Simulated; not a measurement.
**AsH4+ (singlet): one geometry, many settings at scale of all distances = 1.311**

What do other methods and options give for AsH4+ (singlet) at this geometry, and how long do they take?

Program: an electronic-structure code, Gaussian basis. Level of theory: the settings change from run to run. These are calculated values, not measurements.

17 further runs of the same task are left out: 14 that didn't finish, 3 set aside as unsound or not needed.

### Step 1. What is computed

The geometry derives from a PBE0/def2-TZVP stationary point (not a proven minimum). All distances are scaled together. No spin-orbit coupling is included. The filled d shell of As may be among the frozen orbitals whatever the setting's name suggests; the logs give the count.

5 atoms, charge 1, spin multiplicity 1.

Atoms are counted from 1 here; the program's logs count them from 0.

No contacts short enough for the rule that draws bonds.

Geometry (Å):

```xyz
5
AsH4
As    0.00000    0.00000    0.00000
H     1.12625    1.12982    1.12763
H    -1.13085   -1.12469    1.12816
H    -1.12495    1.12598   -1.13276
H     1.12955   -1.13111   -1.12303
```

### Step 2. BCCD(T) on RHF/aug-cc-pVDZ

File in.yaml:

```yaml
crystal:
  periodic: [false, false, false]
  atoms:
    - {symbol: As, position_ang: [0.000000, 0.000000, 0.000000]}
    - {symbol: H, position_ang: [1.126249, 1.129817, 1.127633]}
    - {symbol: H, position_ang: [-1.130850, -1.124686, 1.128157]}
    - {symbol: H, position_ang: [-1.124946, 1.125978, -1.132762]}
    - {symbol: H, position_ang: [1.129548, -1.131109, -1.123029]}
basis:
  gaussian: {orbitals: aug-cc-pVDZ}
total_charge: 1
magnetization: {spin_polarized: false}
correlation: {method: bccd_t, electrons: outside_noble_gas}
```

Started as:

```sh
> dft run in.yaml --threads 1 --pin off --events-out ev --progress --plain --max-ram 2393MiB
```

Log:

```text
Functional definition: HF
  name "HF"
  cite "Fock, Z. Phys. 61, 126 (1930) doi:10.1007/BF01340294"
  parent pbe
  exchange = exact_x
  correlation = 0
758 factors; integrals over basis functions are off by at most 1.0e-3 eV
mean field evaluation 1: about -60844.1817 eV, gradient 1.1e1 eV
mean field evaluation 2: about -60844.1867 eV, gradient 1.1e1 eV
mean field evaluation 4: about -60844.8950 eV, gradient 1.2e0 eV
mean field evaluation 8: about -60844.9079 eV, gradient 1.4e-4 eV
mean field evaluation 16: about -60844.9077 eV, gradient 1.3e-1 eV
mean field -60844.90787942 eV, -2236.0091224089 hartree, gradient 1.2e-6 eV, S^2 0.000000; 0 other end points of the search recorded, 0 dependent functions left out
14 core orbitals not correlated: weight in the atoms' cores, before any rotation towards them, 1.000 or more for the frozen orbitals, at most 0.000 for the correlated occupied ones
reference -60844.90787942 eV, -2236.0091224089 hartree; 4, 4 occupied and 54, 54 virtual orbitals, 758 factors
second order -3.90795627 eV of doubles, -0.00000000 eV of singles
cycle   1  -4.60737768 eV  change   -7.0e-1 eV  update   8.5e-2
cycle   2  -4.98920458 eV  change   -3.8e-1 eV  update   3.8e-2
cycle   3  -5.00557581 eV  change   -1.6e-2 eV  update   6.8e-3
cycle   4  -5.00723894 eV  change   -1.7e-3 eV  update   1.8e-3
cycle   5  -5.00730903 eV  change   -7.0e-5 eV  update   4.0e-4
cycle   6  -5.00712839 eV  change    1.8e-4 eV  update   1.3e-4
cycle   7  -5.00707445 eV  change    5.4e-5 eV  update   4.3e-5
cycle   8  -5.00708810 eV  change   -1.4e-5 eV  update   1.3e-5
cycle   9  -5.00707588 eV  change    1.2e-5 eV  update   4.6e-6
cycle  10  -5.00707632 eV  change   -4.5e-7 eV  update   2.0e-6
perturbative correction -0.20132630 eV, -0.0073986051 hartree
Total energy: -60850.11628205 eV, -2236.2005276750 hartree
```

Run time: 1.4 s. Hardware: 1 thread of Arm Neoverse V2, shared host.

From the report: correlation -5.2084 eV; largest double amplitude 0.07.

### Step 3. CISD/6-31G

in.yaml: that of step 2 with these lines changed.

```diff
@@ -9,5 +9,5 @@
 basis:
-  gaussian: {orbitals: aug-cc-pVDZ}
+  gaussian: {orbitals: 6-31G}
 total_charge: 1
-magnetization: {spin_polarized: false}
-correlation: {method: bccd_t, electrons: outside_noble_gas}
+correlation: {active_space: {ras: {orbitals: [4, 0, 19], electrons: 8, max_holes: 2, max_particles: 2}, fixed_orbitals: true}}
+scf: {lower_state_search: full}
```

Launched as before.

Log:

```text
Functional definition: HF
  name "HF"
  cite "Fock, Z. Phys. 61, 126 (1930) doi:10.1007/BF01340294"
  parent pbe
  exchange = exact_x
  correlation = 0
386 factors; integrals over basis functions are off by at most 2.2e-4 eV
mean field evaluation 1: about -60835.1013 eV, gradient 8.9e0 eV
mean field evaluation 2: about -60835.1010 eV, gradient 8.9e0 eV
mean field evaluation 4: about -60835.4297 eV, gradient 8.8e-1 eV
mean field evaluation 8: about -60835.4327 eV, gradient 1.5e-6 eV
mean field -60835.43268251 eV, -2235.6609153450 hartree, gradient 9.3e-6 eV, S^2 0.000000; 0 other end points of the search recorded, 0 dependent functions left out
reference -60835.43268251 eV, -2235.6609153450 hartree; 18, 18 occupied and 19, 19 virtual orbitals, 386 factors
state -60838.85592670 eV, -2235.7867172487 hartree
Total energy: -60838.85592670 eV, -2235.7867172487 hartree
```

Run time: 0.6 s. Hardware: 1 thread of Arm Neoverse V2, shared host.

From the report: 2,181 determinants.

### Step 4. HF/6-31G

in.yaml: that of step 3 with these lines changed.

```diff
@@ -11,3 +11,5 @@
 total_charge: 1
-correlation: {active_space: {ras: {orbitals: [4, 0, 19], electrons: 8, max_holes: 2, max_particles: 2}, fixed_orbitals: true}}
-scf: {lower_state_search: full}
+magnetization: {spin_polarized: true, initial_magnetization: 0}
+hamiltonian: {xc: hf}
+accuracy: high
+output: {orbitals: {seedname: orbitals}}
```

Launched as before.

Log:

```text
Functional definition: HF
  name "HF"
  cite "Fock, Z. Phys. 61, 126 (1930) doi:10.1007/BF01340294"
  parent pbe
  exchange = exact_x
  correlation = 0
654 factors; integrals over basis functions are off by at most 3.9e-9 eV
mean field evaluation 1: about -60835.1003 eV, gradient 6.3e0 eV
mean field evaluation 2: about -60835.1010 eV, gradient 6.3e0 eV
mean field evaluation 4: about -60835.4295 eV, gradient 6.2e-1 eV
mean field evaluation 8: about -60835.4325 eV, gradient 1.5e-7 eV
mean field evaluation 16: about -60835.3242 eV, gradient 8.2e-1 eV
mean field evaluation 32: about -60821.2254 eV, gradient 9.1e0 eV
mean field -60835.43250629 eV, -2235.6609088688 hartree, gradient 1.7e-8 eV, S^2 0.000000; 0 other end points of the search recorded, 0 dependent functions left out
reference -60835.43250629 eV, -2235.6609088688 hartree; 18, 18 occupied and 19, 19 virtual orbitals, 654 factors
Total energy: -60835.43250629 eV, -2235.6609088688 hartree
```

Wall time 0.54 s (1 thread of Arm Neoverse V2, shared host).

From the report: ⟨S²⟩ of the determinant 0.000 (pure singlet: 0.00).

### Step 5. CASSCF(4,7)/6-31G

in.yaml: that of step 4 with these lines changed.

```diff
@@ -11,5 +11,3 @@
 total_charge: 1
-magnetization: {spin_polarized: true, initial_magnetization: 0}
-hamiltonian: {xc: hf}
-accuracy: high
-output: {orbitals: {seedname: orbitals}}
+correlation: {active_space: {window: {electrons: 4, orbitals: 7}, states: [{multiplicity: 1, weights: [1, 1]}], root: 0}}
+output: {forces: true}
```

Same command.

Log (excerpt; [...] marks lines left out):

```text
Functional definition: HF
  name "HF"
  cite "Fock, Z. Phys. 61, 126 (1930) doi:10.1007/BF01340294"
  parent pbe
[...]
649 factors; integrals over basis functions are off by at most 5.9e-8 eV
[...]
mean field -60835.43250626 eV, -2235.6609088679 hartree, gradient 8.9e-7 eV, S^2 0.000000; 0 other end points of the search recorded, 0 dependent functions left out
reference -60835.43250626 eV, -2235.6609088679 hartree; 18, 18 occupied and 19, 19 virtual orbitals, 649 factors
state -60836.88081061 eV, -2235.7141330709 hartree
state -60831.18503540 eV, -2235.5048171930 hartree
[...]
WARN: the results are in doubt because the forces break the atoms' symmetry
Total energy: -60836.88081061 eV, -2235.7141330709 hartree
Atom 0 at     0.000000     0.000000     0.000000 Å, force     0.220165     0.332438     0.331506 eV/Å
Atom 1 at     1.126249     1.129817     1.127633 Å, force    -2.158992    -2.120261    -2.116281 eV/Å
Atom 2 at    -1.130850    -1.124686     1.128157 Å, force     1.832220     1.816377    -1.763555 eV/Å
Atom 3 at    -1.124946     1.125978    -1.132762 Å, force     1.822840    -1.760053     1.829169 eV/Å
Atom 4 at     1.129548    -1.131109    -1.123029 Å, force    -1.716232     1.731499     1.719162 eV/Å
Dipole moment:    -0.007659     0.012173     0.012097 e Å
In doubt: the forces break the atoms' symmetry
```

It took 3.7 s on 1 thread of Arm Neoverse V2, shared host.

From the report: 441 determinants; active occupations (of the averaged states) 1.77, 1.49, 0.54, 0.11, 0.08, 0.01, 0.00. The program marks this result as in doubt; its last lines say why.

### Step 6. CCSDTQ/STO-3G

in.yaml: that of step 5 with these lines changed.

```diff
@@ -9,5 +9,6 @@
 basis:
-  gaussian: {orbitals: 6-31G}
+  gaussian: {orbitals: STO-3G}
 total_charge: 1
-correlation: {active_space: {window: {electrons: 4, orbitals: 7}, states: [{multiplicity: 1, weights: [1, 1]}], root: 0}}
-output: {forces: true}
+magnetization: {spin_polarized: false}
+hamiltonian: {xc: {name: PBE}}
+correlation: {method: ccsdtq, electrons: valence}
```

Launched as before.

Log (excerpt; [...] marks lines left out):

```text
Functional definition: PBE
  name "PBE"
  cite "Perdew, Burke & Ernzerhof, Phys. Rev. Lett. 77, 3865 (1996) doi:10.1103/PhysRevLett.77.3865"
  parent pbe
[...]
272 factors; integrals over basis functions are off by at most 4.0e-8 eV
[...]
mean field -60195.04960783 eV, -2212.1272714178 hartree, gradient 6.7e-6 eV, S^2 0.000000; 0 other end points of the search recorded, 0 dependent functions left out
9 core orbitals not correlated: weight in the atoms' cores, before any rotation towards them, 1.000 or more for the frozen orbitals, at most 0.000 for the correlated occupied ones
reference -60167.16428898 eV, -2211.1025048512 hartree; 9, 9 occupied and 4, 4 virtual orbitals, 272 factors
second order -2.34968059 eV of doubles, -0.11336575 eV of singles
cycle   1  -3.32365873 eV  change   -8.6e-1 eV  update   1.1e-1
[...]
cycle  16  -4.07196717 eV  change    1.8e-7 eV  update   1.4e-6
Total energy: -60171.23625615 eV, -2211.2521468847 hartree
```

Run time: 7 s. Hardware: 1 thread of Arm Neoverse V2, shared host; peak memory 0.36 GiB.

From the report: correlation -4.0720 eV; T1 0.016; largest double amplitude 0.13. The orbitals are Kohn-Sham ones, so correlation energy and T1 don't compare with those on Hartree-Fock orbitals.

### Step 7. CCSDT(Q) on UHF/STO-3G

in.yaml: that of step 6 with these lines changed.

```diff
@@ -11,4 +11,3 @@
 total_charge: 1
-magnetization: {spin_polarized: false}
-hamiltonian: {xc: {name: PBE}}
-correlation: {method: ccsdtq, electrons: valence}
+magnetization: {spin_polarized: true, initial_magnetization: 0}
+correlation: {method: ccsdt_q, electrons: all}
```

Same command.

Log (excerpt; [...] marks lines left out):

```text
Functional definition: HF
  name "HF"
  cite "Fock, Z. Phys. 61, 126 (1930) doi:10.1007/BF01340294"
  parent pbe
[...]
272 factors; integrals over basis functions are off by at most 4.0e-8 eV
[...]
mean field -60167.48136947 eV, -2211.1141573442 hartree, gradient 2.6e-6 eV, S^2 0.000000; 5 other end points of the search recorded, 0 dependent functions left out
reference -60167.48136947 eV, -2211.1141573442 hartree; 18, 18 occupied and 4, 4 virtual orbitals, 272 factors
second order -2.31744380 eV of doubles, -0.00000000 eV of singles
cycle   1  -3.17659742 eV  change   -8.6e-1 eV  update   1.1e-1
[...]
cycle  13  -3.91100264 eV  change    5.2e-7 eV  update   4.4e-6
perturbative correction -0.00357444 eV, -0.0001313582 hartree
Total energy: -60171.39594654 eV, -2211.2580153984 hartree
```

It took 17 s on 1 thread of Arm Neoverse V2, shared host; peak memory 1 GiB.

From the report: ⟨S²⟩ of the determinant 0.000 (pure singlet: 0.00); correlation -3.9146 eV; T1 0.005; largest double amplitude 0.13.

### Step 8. All runs side by side

Where basis and cores are those of an earlier FCI/6-31G run (-60839.3158 eV), and the state is the same kind, the miss against it is given. † marks a result that the program doubts.

```tsv
level	correlated	functions	energy (eV)	from FCI (meV)	time
BCCD(T) on RHF/aug-cc-pVDZ	outside noble gas	72	-60850.1163		1.4 s
CISD/6-31G	outside noble gas	37	-60838.8559	459.9	0.6 s
HF/6-31G		37	-60835.4325	3883.3	0.54 s
CASSCF(4,7)/6-31G (lowest root of an average) †		37	-60836.8808		3.7 s
CCSDTQ/STO-3G (on PBE orbitals)	valence	22	-60171.2363		7 s
CCSDT(Q) on UHF/STO-3G	all	22	-60171.3959		17 s
```

### Step 9. What came out

| quantity | value |
| --- | --- |
| runs | 6 |
| quickest | HF/6-31G, 0.54 s |
| slowest | CCSDT(Q) on UHF/STO-3G, 17 s |

In words: Total energies in different bases, with other cores or another treatment of relativity can't be set against each other. CCSDT(Q) on UHF/STO-3G took 31 times as long as HF/6-31G; the jobs differ in more than the method. Hartree-Fock, CASSCF and CASCI lack dynamic correlation by design.
